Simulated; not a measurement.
# CO on a W(110) slab cut from the Fm-3m phase: a line through a two-coordinate scan, part 2 of 4

One line of a two-coordinate grid on CO on a W(110) slab cut from the Fm-3m phase (16 atoms of substrate and one adsorbate in a 2 × 2 cell): position of O17 along the second surface vector, from above W13 is varied, at position of O17 along the first surface vector, from above W13 = 0.000.

DFT PBE+D3(BJ), scalar-relativistic, plane waves, PAW.

### Step 5. The run at (0/6, 2/10) of the map's two axes

input.yaml, as its differences from that of step 4:

```diff
@@ -22,4 +22,4 @@
     - { symbol: W, position: [0.5, 0.5, 0.3449870018] }
-    - { symbol: O, position: [0.0, 0.05, 0.4790160642] }
-    - { symbol: C, position: [0.0, 0.05, 0.5287365228] }
+    - { symbol: O, position: [0.0, 0.1, 0.4790160642] }
+    - { symbol: C, position: [0.0, 0.1, 0.5287365228] }
 basis:
@@ -37,2 +37,6 @@
   eigenvalues: true
+  write_density: true
+  write_potential: true
+  elf: true
+  volumetric_format: npy
 efield:
```

On the command line:

```console
dft run input.yaml --threads 4 --pin off --max-ram 12288MiB --backend cpu --events-out ev --progress --plain --runs-dir out
```

The program printed:

```text
Warning: RAYON_NUM_THREADS=4 ignored (pool sized by the plan → 4); use --threads N
Engine: dft, x86_64-unknown-linux-gnu
Pseudopotentials: kind: paw
Pseudopotential: W, paw, valence charge 14, recommended cutoff 420 eV (normal), <dir>
Pseudopotential: O, paw, valence charge 6, recommended cutoff 420 eV (normal), <dir>
Pseudopotential: C, paw, valence charge 4, recommended cutoff 420 eV (normal), <dir>
Functional definition: PBE
  parameter kappa = 0.804
  parameter beta = 0.06672455060314922
  exchange = pbe_x(kappa = kappa, mu = beta*pi^2/3)
  correlation = pbe_c(beta = beta)
Crystal: 18 atoms, lattice volume = 1049.513 Å³
Basis set: ecut = 420 eV, 20545 PW (Γ), exchange–correlation on 80×108×320 points (8 copies of the dense FFT grid, shifted against one another)
Bands: 141, of which v1, the nominal top of the filled ones, is band 117 counted from 1 (116 counted from 0)
Symmetry: 2 space group operations
Space group: Pm (ITA 6), of the structure as read, at distance tolerance 1.0e-4 Å
k-points: 9 of 20 (time reversal used)
Non-local potential: W, projectors of the file, l = 0: 3, l = 1: 2, l = 2: 2, l = 3: 1
Non-local potential: O, projectors of the file, l = 0: 2, l = 1: 2, l = 2: 1
Non-local potential: C, projectors of the file, l = 0: 2, l = 1: 2, l = 2: 1
PAW form: soft (Blöchl's): semilocal exchange-correlation on the pseudo side does not see the compensation charge
PAW one-centre angular grid: W, 590 points (default); XC on 64 Gauss nodes
PAW one-centre angular grid: O, 110 points (default); XC on 64 Gauss nodes
PAW one-centre angular grid: C, 110 points (default); XC on 64 Gauss nodes
Initial density: superposition of atomic densities (neutral atoms: chi_scale 0, normalization atom)
Initial wavefunctions: pseudopotential atomic-orbital guess
Functional: x = pbe(κ = 0.804, μ = 0.2195149727645171), c = pbe(β = 0.06672455060314922)
SCF iter   1: F=—  HF=-166989.370106 eV  |F-HF|=—  |Δ(HF+E_count)|=         —  Δρ=4.75e-2  dr2=1.47e2  ethr=3.10e-3  p=-0.000 e·Å  D=-9.99e-9 V/Å  ΔV_dip=0.00 eV  dr2_dipole=6.49e0  V_vac-E_F(+/−)=7.01/7.01 eV  ⟨swp⟩=9.2  Hψ=6344  notcnv=0
efield: sawtooth ramp at fractional position 0.8308 (placed from the atoms, in the widest stretch of the axis that holds none; the zero of the levels goes with the place), width 0.0400; the density the first Hamiltonian is built on has a dipole p = -0.000 e·Å; the dipole correction subtracts the counter field D = -9.99e-9 V/Å, which shifts the + side's vacuum level by +0.00 eV against the − side's; the planar-averaged density in the ramp window peaks in size at 2.2e-7 e/Å³
preconditioner: auto → LDOS  [metal: Δε(μ)=0.053 eV  Ē_g=4.907 eV  σ=0.100 eV  W_gap=0.29  n_scr=172 (ndim 8)  ℏωp=11.7 eV  f_vac=0.618  D(μ)=9.13/eV (n_scr^D=32)  β→1.0]
SCF iter   2: F=—  HF=-167034.816935 eV  |F-HF|=—  |Δ(HF+E_count)|=    4.54e1  Δρ=9.37e-2  dr2=1.30e3  ethr=3.10e-3  p=-0.852 e·Å  D=-1.47e-1 V/Å  ΔV_dip=3.40 eV  dr2_dipole=2.50e2  V_vac-E_F(+/−)=1.71/-1.69 eV  ⟨swp⟩=14.6  Hψ=8585  notcnv=0  defer=122  recentre
SCF iter   3: F=—  HF=-166976.952359 eV  |F-HF|=—  |Δ(HF+E_count)|=    5.79e1  Δρ=2.29e-2  dr2=3.83e1  ethr=3.10e-3  p=-0.110 e·Å  D=-1.90e-2 V/Å  ΔV_dip=0.44 eV  dr2_dipole=1.87e0  V_vac-E_F(+/−)=6.15/5.74 eV  ⟨swp⟩=8.2  Hψ=5141  notcnv=0  defer=122
SCF iter   4: F=—  HF=-166973.588177 eV  |F-HF|=—  |Δ(HF+E_count)|=    3.36e0  Δρ=7.14e-3  dr2=2.59e0  ethr=3.10e-3  p=0.227 e·Å  D=3.92e-2 V/Å  ΔV_dip=-0.91 eV  dr2_dipole=4.16e-1  V_vac-E_F(+/−)=4.53/5.43 eV  ⟨swp⟩=6.1  Hψ=2763  notcnv=0  defer=125
SCF iter   5: F=—  HF=-166973.470282 eV  |F-HF|=—  |Δ(HF+E_count)|=   1.18e-1  Δρ=3.97e-3  dr2=1.06e0  ethr=1.10e-3  p=-0.082 e·Å  D=-1.41e-2 V/Å  ΔV_dip=0.33 eV  dr2_dipole=1.84e-1  V_vac-E_F(+/−)=4.23/3.91 eV  ⟨swp⟩=2.1  Hψ=1758  notcnv=0  defer=127
SCF iter   6: F=—  HF=-166973.475260 eV  |F-HF|=—  |Δ(HF+E_count)|=   4.98e-3  Δρ=3.90e-3  dr2=1.75e-1  ethr=4.55e-4  p=-0.253 e·Å  D=-4.36e-2 V/Å  ΔV_dip=1.01 eV  dr2_dipole=3.18e-2  V_vac-E_F(+/−)=4.26/3.26 eV  ⟨swp⟩=3.0  Hψ=1684  notcnv=0  defer=127
SCF iter   7: F=—  HF=-166973.439795 eV  |F-HF|=—  |Δ(HF+E_count)|=   3.55e-2  Δρ=1.37e-3  dr2=3.69e-2  ethr=7.47e-5  p=-0.181 e·Å  D=-3.12e-2 V/Å  ΔV_dip=0.72 eV  dr2_dipole=5.02e-3  V_vac-E_F(+/−)=4.15/3.43 eV  ⟨swp⟩=3.0  Hψ=1638  notcnv=0  defer=127
SCF iter   8: F=—  HF=-166973.432276 eV  |F-HF|=—  |Δ(HF+E_count)|=   7.52e-3  Δρ=5.87e-4  dr2=1.54e-2  ethr=1.58e-5  p=-0.132 e·Å  D=-2.27e-2 V/Å  ΔV_dip=0.53 eV  dr2_dipole=4.96e-3  V_vac-E_F(+/−)=4.19/3.67 eV  ⟨swp⟩=3.0  Hψ=1683  notcnv=0  defer=127
SCF iter   9: F=—  HF=-166973.431137 eV  |F-HF|=—  |Δ(HF+E_count)|=   1.14e-3  Δρ=2.03e-4  dr2=1.37e-3  ethr=6.56e-6  p=-0.013 e·Å  D=-2.16e-3 V/Å  ΔV_dip=0.05 eV  dr2_dipole=2.06e-4  V_vac-E_F(+/−)=4.25/4.20 eV  ⟨swp⟩=3.2  Hψ=1710  notcnv=0  defer=127
SCF iter  10: F=—  HF=-166973.431534 eV  |F-HF|=—  |Δ(HF+E_count)|=   3.96e-4  Δρ=9.30e-5  dr2=3.44e-4  ethr=5.88e-7  p=-0.028 e·Å  D=-4.76e-3 V/Å  ΔV_dip=0.11 eV  dr2_dipole=5.89e-5  V_vac-E_F(+/−)=4.24/4.13 eV  ⟨swp⟩=2.4  Hψ=1636  notcnv=0  defer=127
SCF iter  11: F=—  HF=-166973.431643 eV  |F-HF|=—  |Δ(HF+E_count)|=   1.09e-4  Δρ=3.23e-5  dr2=1.27e-5  ethr=1.47e-7  p=-0.030 e·Å  D=-5.11e-3 V/Å  ΔV_dip=0.12 eV  dr2_dipole=3.69e-6  V_vac-E_F(+/−)=4.23/4.11 eV  ⟨swp⟩=2.3  Hψ=1597  notcnv=0  defer=127
SCF iter  12: F=—  HF=-166973.431647 eV  |F-HF|=—  |Δ(HF+E_count)|=   4.27e-6  Δρ=1.18e-5  dr2=1.82e-6  ethr=5.44e-9  p=-0.031 e·Å  D=-5.26e-3 V/Å  ΔV_dip=0.12 eV  dr2_dipole=2.58e-7  V_vac-E_F(+/−)=4.23/4.11 eV  ⟨swp⟩=3.9  Hψ=2418  notcnv=0  defer=127
SCF iter  13: F=—  HF=-166973.431649 eV  |F-HF|=—  |Δ(HF+E_count)|=   1.94e-6  Δρ=3.70e-6  dr2=2.01e-7  ethr=7.80e-10  p=-0.031 e·Å  D=-5.34e-3 V/Å  ΔV_dip=0.12 eV  dr2_dipole=3.03e-9  V_vac-E_F(+/−)=4.23/4.11 eV  ⟨swp⟩=2.6  Hψ=1972  notcnv=0  defer=127
SCF iter  14: F=-166973.431650 eV  HF=-166973.431649 eV  |F-HF|=1.14e-7  |Δ(HF+E_count)|=   5.96e-7  Δρ=1.50e-6  dr2=3.67e-8  ethr=4.27e-11  p=-0.031 e·Å  D=-5.35e-3 V/Å  ΔV_dip=0.12 eV  dr2_dipole=9.37e-11  V_vac-E_F(+/−)=4.23/4.11 eV  ⟨swp⟩=28.4  Hψ=12906  notcnv=0
SCF 1 converged in 14 iterations: F = -166973.431650 eV  dr2 = 3.67e-8
WARN: The output density's exchange-correlation potential varies sharply where the density is thin. Do not read a vacuum level from v_tot or v_xc, or from such a field of the output density. On a cell that repeats whose density bears no net charge and no dipole along the vacuum's axis use v_es (v_loc + v_h of the components); under efield.dipole_correction with no amplitude use v_es + v_field, which holds any external_charges[].barrier, or the levels of the report's work_function block, which leave it out; under a non-zero efield.amplitude the vacuum is tilted and has no level; on a cell that repeats and bears such a dipole with no correction it is tilted too, and efield.dipole_correction with no amplitude gives each side of its ramp a level where efield: is served; in a cell that repeats whose density bears a net charge (total_charge, or a fill off its count) it is curved and has none; of a slab under crystal.periodic whose density bears no net charge use v_es, which has a level on each side, short of where the two are joined; of another it falls or rises all the way out and has none; of a slab beside external_charges read slab_vacuum_level instead, which it has where they leave it neutral. The grid or the basis barely resolves most such structure, and the values can differ between equally converged runs; as a rule a tighter scf.convergence.dr2_threshold does not remove it. Where the density itself ripples (under the LDA too) a higher basis.ecutwfc lessens it. The files hold the spikes' plane waves up to the density's cutoff. Files: v_tot_of_output_density and the like, and their columns of v_z.tsv (output.write_potential); v_xc_of_output_density and the like, and their columns of v_comp_z.tsv (output.write_potential_components). Measured: with its Gaussian average of σ = 0.25 Å subtracted twice, the exchange-correlation potential is over 0.1 eV at 1733 of the grid points where the equally averaged density (valence and model cores) is under 1e-3 e/Å³, and 1.55 eV at the most among them, at an averaged density of 5.2e-4 e/Å³. The input density's (outcome.potential() and, of a run that writes arrays, v_tot and v_xc) is over 0.1 eV, so measured, at 1784 points of its own thin density, 1.55 eV at the most. See output.write_potential in the manual, Limitations
SCF converged after 14 iterations
Free energy (F): -166973.431650 eV
Harris-Foulkes:  -166973.431649 eV  (|F-HF|=1.14e-7)
Internal energy: -166973.326509 eV  (E = F + TS)
E sigma→0 (E₀):  -166973.379079 eV
Entropy (-TS):   -0.105141 eV (-5.841 meV/atom)
Fermi energy:    2.468960 eV
Dipole field:    D = -0.005355 V/Å  (p = -0.031057 e·Å, saw-weighted, corrected)
Work function:   Φ+ = 4.2315 eV   Φ− = 4.1076 eV
Levels:          The Fermi level and band energies are counted from a zero that moves with the ramp; work functions are not
--- Per-component energies (eV) ---
  E_band       = -5766.733155
  E_kinetic    = 6972.798955
  E_local      = -237087.636110  (includes V_loc(G=0)·N_el)
  E_nonlocal   = -314.884097
  E_hartree    = 115564.398062
  E_xc         = -4372.365827
  E_vxc        = -3810.724920  (∫ρ·V_xc dr)
  E_paw        = -137508.950735  (= ΣΔE_a)
  E_vpaw       = -2652.829841  (= ΣTr[D̂ρ^β])
  E_aug_tail   = 0.003218  (compensation charges beyond the density's cutoff)
  E_efield     = 0.000083  (sawtooth field / dipole correction)
  E_vefield    = -2.281174  (∫n·V_field dr)
  E_ewald      = 89779.681879
  E_disp       = -6.371937  (pairwise vdW)
  E_smearing   = -0.105141  (= −TS)
  E_closure    = 0.000000  (closes the sum)
  Σ components = -166973.431650   (vs F -166973.431650, Δ=0.00e0)
--- Forces (eV/Å), atoms counted from 1 ---
  atom   1  W      0.00456377     0.00367554     1.99629437
  atom   2  W      0.00022701    -0.00098651     1.98792038
  atom   3  W     -0.00456377     0.00367554     1.99629437
  atom   4  W     -0.00022701    -0.00098651     1.98792038
  atom   5  W      0.00000000     0.00604774    -2.09436492
  atom   6  W      0.00000000    -0.00282712    -2.02935249
  atom   7  W      0.00000000     0.00264065    -2.02990451
  atom   8  W      0.00000000     0.00897631    -2.05761790
  atom   9  W      0.02036076     0.01491362     0.05861818
  atom  10  W      0.00897299     0.02649172     0.08541683
  atom  11  W     -0.02036076     0.01491362     0.05861818
  atom  12  W     -0.00897299     0.02649172     0.08541683
  atom  13  W      0.00000000    -0.06652437     0.06395263
  atom  14  W      0.00000000     0.00254383    -0.04052516
  atom  15  W      0.00000000    -0.01349939    -0.07683457
  atom  16  W      0.00000000    -0.02824134    -0.00915746
  atom  17  O      0.00000000     0.00227186     1.44421236
  atom  18  C      0.00000000     0.00042713    -1.42705721
  max |Σ_I F_I| component: 1.50e-4 eV/Å
--- Band table (eV; the first three rows and the last of 9) ---
  k-point 0: bands = ["-71.3447", "-71.3370", "-71.2993", "-71.2991", "-71.1637", "-71.1411", "-71.1034", "-71.0994", "-71.0660", "-71.0412", "-71.0200", "-71.0036", "-70.9999", "-70.9819", "-70.9784", "-70.9637", "-36.0737", "-36.0462", "-36.0106", "-35.9923", "-35.9439", "-35.9383", "-35.9218", "-35.8376", "-35.7708", "-35.7445", "-35.7405", "-35.7248", "-35.7027", "-35.6794", "-35.6495", "-35.6361", "-35.6003", "-35.5551", "-35.4784", "-35.4507", "-35.3399", "-35.3342", "-35.3306", "-35.3295", "-35.2707", "-35.2546", "-35.2229", "-35.1941", "-35.1880", "-35.1715", "-35.1563", "-35.1041", "-35.0900", "-35.0792", "-35.0544", "-35.0371", "-34.9521", "-34.9429", "-34.9414", "-34.9408", "-34.9269", "-34.9232", "-34.9190", "-34.9118", "-34.8957", "-34.8702", "-34.7426", "-34.7274", "-22.6151", "-7.8548", "-5.6429", "-5.2491", "-5.2413", "-3.2895", "-3.2579", "-3.0474", "-2.8357", "-2.6596", "-2.6329", "-2.4688", "-2.3589", "-2.3569", "-2.3082", "-2.2834", "-1.8628", "-1.5790", "-1.3124", "-1.1567", "-1.0866", "-0.5540", "-0.5211", "-0.4096", "-0.1789", "-0.1320", "-0.1198", "-0.0316", "0.0969", "0.1513", "0.3746", "0.4580", "0.4726", "0.4817", "0.6842", "0.9417", "1.0893", "1.0960", "1.2581", "1.5519", "1.5903", "1.5906", "1.7870", "1.8110", "1.8528", "1.8852", "2.0028", "2.0356", "2.2127", "2.3316", "2.3464", "2.3624", "2.5061", "2.6214", "2.6608", "2.7643", "3.3639", "3.3852", "3.5359", "3.6603", "3.6718", "3.7972", "3.9534", "3.9709", "4.0059", "4.0248", "4.0440", "4.1361", "4.2092", "4.3190", "4.3275", "4.5413", "4.6709", "4.6905", "4.9229", "4.9436", "4.9896"]
  k-point 1: bands = ["-71.3436", "-71.3382", "-71.2993", "-71.2991", "-71.1606", "-71.1444", "-71.1034", "-71.0995", "-71.0650", "-71.0514", "-71.0069", "-71.0021", "-70.9999", "-70.9819", "-70.9784", "-70.9691", "-36.0581", "-36.0182", "-35.9923", "-35.9829", "-35.9678", "-35.9212", "-35.9209", "-35.8292", "-35.8228", "-35.7806", "-35.7670", "-35.7514", "-35.7502", "-35.6518", "-35.6474", "-35.6074", "-35.5625", "-35.5306", "-35.5141", "-35.4421", "-35.4144", "-35.3486", "-35.3352", "-35.2902", "-35.2583", "-35.2395", "-35.1825", "-35.1789", "-35.1714", "-35.1436", "-35.1399", "-35.1365", "-35.0965", "-35.0587", "-35.0527", "-35.0426", "-34.9774", "-34.9527", "-34.9481", "-34.9380", "-34.9280", "-34.9268", "-34.9210", "-34.9102", "-34.8714", "-34.8534", "-34.7593", "-34.7544", "-22.6152", "-7.8547", "-5.4373", "-5.2488", "-5.2413", "-4.0328", "-3.0044", "-2.9635", "-2.7057", "-2.6351", "-2.5942", "-2.3228", "-2.3199", "-2.3166", "-2.2355", "-2.1614", "-1.8850", "-1.5702", "-1.3855", "-1.3831", "-1.1981", "-1.0101", "-0.6310", "-0.5770", "-0.5056", "-0.3266", "-0.2847", "0.0466", "0.2135", "0.2226", "0.2752", "0.5565", "0.7806", "0.9654", "0.9889", "1.0816", "1.0947", "1.1476", "1.1770", "1.2966", "1.5433", "1.7027", "1.8366", "1.8852", "1.8920", "1.9245", "1.9507", "2.3117", "2.3238", "2.3783", "2.6291", "2.6561", "2.7337", "2.7838", "2.8262", "2.8838", "3.0146", "3.3141", "3.3210", "3.4655", "3.4989", "3.6317", "3.8004", "3.8286", "3.9070", "4.1214", "4.1413", "4.1619", "4.2625", "4.3528", "4.3599", "4.4055", "4.5126", "4.5948", "4.7654", "4.7821", "4.9454"]
  k-point 2: bands = ["-71.3410", "-71.3408", "-71.2993", "-71.2991", "-71.1538", "-71.1513", "-71.1034", "-71.0995", "-71.0614", "-71.0605", "-71.0045", "-71.0000", "-70.9852", "-70.9827", "-70.9819", "-70.9784", "-36.0175", "-36.0150", "-35.9709", "-35.9684", "-35.9545", "-35.9518", "-35.8759", "-35.8743", "-35.8377", "-35.8367", "-35.7941", "-35.7939", "-35.7201", "-35.7188", "-35.5598", "-35.5590", "-35.5507", "-35.5484", "-35.5182", "-35.5167", "-35.3792", "-35.3776", "-35.3241", "-35.3232", "-35.2142", "-35.2114", "-35.1985", "-35.1966", "-35.1482", "-35.1467", "-35.0995", "-35.0986", "-35.0763", "-35.0762", "-35.0315", "-35.0287", "-35.0043", "-35.0027", "-34.9668", "-34.9644", "-34.9280", "-34.9250", "-34.9019", "-34.8989", "-34.8170", "-34.8151", "-34.8068", "-34.8051", "-22.6152", "-7.8546", "-5.2498", "-5.2413", "-4.8576", "-4.8540", "-2.9445", "-2.9402", "-2.6353", "-2.4316", "-2.4237", "-2.4088", "-2.4075", "-2.1574", "-2.1543", "-1.8044", "-1.7997", "-1.6637", "-1.6627", "-1.6258", "-1.6246", "-0.9566", "-0.9554", "-0.6161", "-0.6142", "-0.5322", "-0.5319", "0.1831", "0.1989", "0.6199", "0.6334", "0.6593", "0.6602", "0.7203", "0.7221", "0.9936", "0.9942", "1.3693", "1.3744", "1.5649", "1.5657", "1.8826", "1.8841", "1.9650", "1.9687", "2.1475", "2.1528", "2.4868", "2.4871", "2.5794", "2.5805", "2.7846", "2.7870", "2.9720", "2.9894", "3.0564", "3.0801", "3.3609", "3.3611", "3.3901", "3.3912", "3.4039", "3.4163", "3.4739", "3.5460", "3.7178", "3.7651", "4.2245", "4.2730", "4.2971", "4.3604", "4.6018", "4.6021", "4.7177", "4.7276", "4.9096", "4.9710"]
  k-point 8: bands = ["-71.3266", "-71.3264", "-71.3137", "-71.3135", "-71.1365", "-71.1339", "-71.1207", "-71.1168", "-71.0451", "-71.0434", "-71.0278", "-71.0259", "-70.9817", "-70.9784", "-70.9774", "-70.9751", "-35.9421", "-35.9395", "-35.8908", "-35.8881", "-35.8519", "-35.8512", "-35.8172", "-35.8155", "-35.7805", "-35.7799", "-35.7547", "-35.7533", "-35.5978", "-35.5972", "-35.5632", "-35.5626", "-35.5460", "-35.5455", "-35.4625", "-35.4622", "-35.3927", "-35.3921", "-35.3661", "-35.3653", "-35.3610", "-35.3599", "-35.2846", "-35.2829", "-35.2189", "-35.2182", "-35.1647", "-35.1632", "-35.1282", "-35.1279", "-35.1164", "-35.1151", "-35.0345", "-35.0337", "-35.0239", "-35.0229", "-34.9144", "-34.9122", "-34.8972", "-34.8956", "-34.8464", "-34.8451", "-34.7855", "-34.7845", "-22.6151", "-7.8530", "-5.2524", "-5.2481", "-3.8763", "-3.8738", "-3.0850", "-3.0841", "-2.6225", "-1.9559", "-1.9517", "-1.6765", "-1.6754", "-1.3173", "-1.3166", "-1.2621", "-1.2581", "-1.0919", "-1.0848", "-1.0435", "-1.0430", "-0.4822", "-0.4793", "-0.3172", "-0.3145", "-0.1740", "-0.1736", "-0.1701", "-0.1653", "-0.0015", "-0.0003", "0.1144", "0.1150", "0.7480", "0.7485", "0.7846", "0.7859", "1.0418", "1.0433", "1.2347", "1.2351", "1.3892", "1.3923", "1.5488", "1.5502", "1.7830", "1.7831", "1.8667", "1.8707", "1.9073", "1.9088", "2.1211", "2.1489", "2.4233", "2.4255", "2.4267", "2.4443", "2.9645", "2.9704", "3.1737", "3.1781", "3.1807", "3.1901", "3.5356", "3.5398", "3.6869", "3.6903", "3.9374", "3.9453", "4.0408", "4.0582", "4.1984", "4.2491", "4.7715", "4.7726", "4.8687", "4.9424"]
```

Run time: 35 s. Hardware: 4 threads of Intel Xeon 6975P-C (Granite Rapids), shared host; peak memory 3.2 GiB.

From the log: work function 4.23 eV (top face), 4.11 eV (bottom face); dipole along +c -0.031 e·Å per cell.

Density in a lattice plane of the grid's cell (edges 8.01 and 23.13 Å, at 0.000 of the third edge), which holds W and O and C.

Ten even steps from '0' (0.00 e/Å³) to '9' (5.65 e/Å³):
```
00000000
00000000
00000000
00000000
00000000
00000000
00000000
00000000
02000000
06000000
02000000
00000000
91019101
10001000
90009000
30003000
00000000
00000000
00000000
00000000
```
Columns run along the first of these edges and rows up along the second, over one cell in 8 and 20 even steps from the bottom left corner. Atoms in the plane (fractional): W at (0.00, 0.23), W at (0.50, 0.23), W at (0.00, 0.34), W at (0.50, 0.34), O at (0.10, 0.48), C at (0.10, 0.53).

ELF in the same plane.

Ten even steps from ' ' (0.00) to '@' (0.98):
```
                
                
                
                
                
                
==++::          
@@@@%%..      ++
@@@@%%        --
**%%--          
++@@..          
::  ..  --  ::  
..::++::..::++::
==++--======--++
++::--::++::--::
++------++------
::==++==--==++==
..::++::..::++::
                
                
```
Columns run along the first of these edges and rows up along the second, over one cell in 8 and 20 even steps from the bottom left corner. Atoms in the plane (fractional): W at (0.00, 0.23), W at (0.50, 0.23), W at (0.00, 0.34), W at (0.50, 0.34), O at (0.10, 0.48), C at (0.10, 0.53).

Both are smooth fields of the valence electrons: close to the nuclei they are not physical.

The highest ELF values outside the cores: 1.00 beside C, off the lines to its neighbours, 0.8 Å from C; 0.90 beside O, off the lines to its neighbours, 0.5 Å from O; 0.82 in the shell around O, 0.6 Å from O.

[end of part 2 of 4]
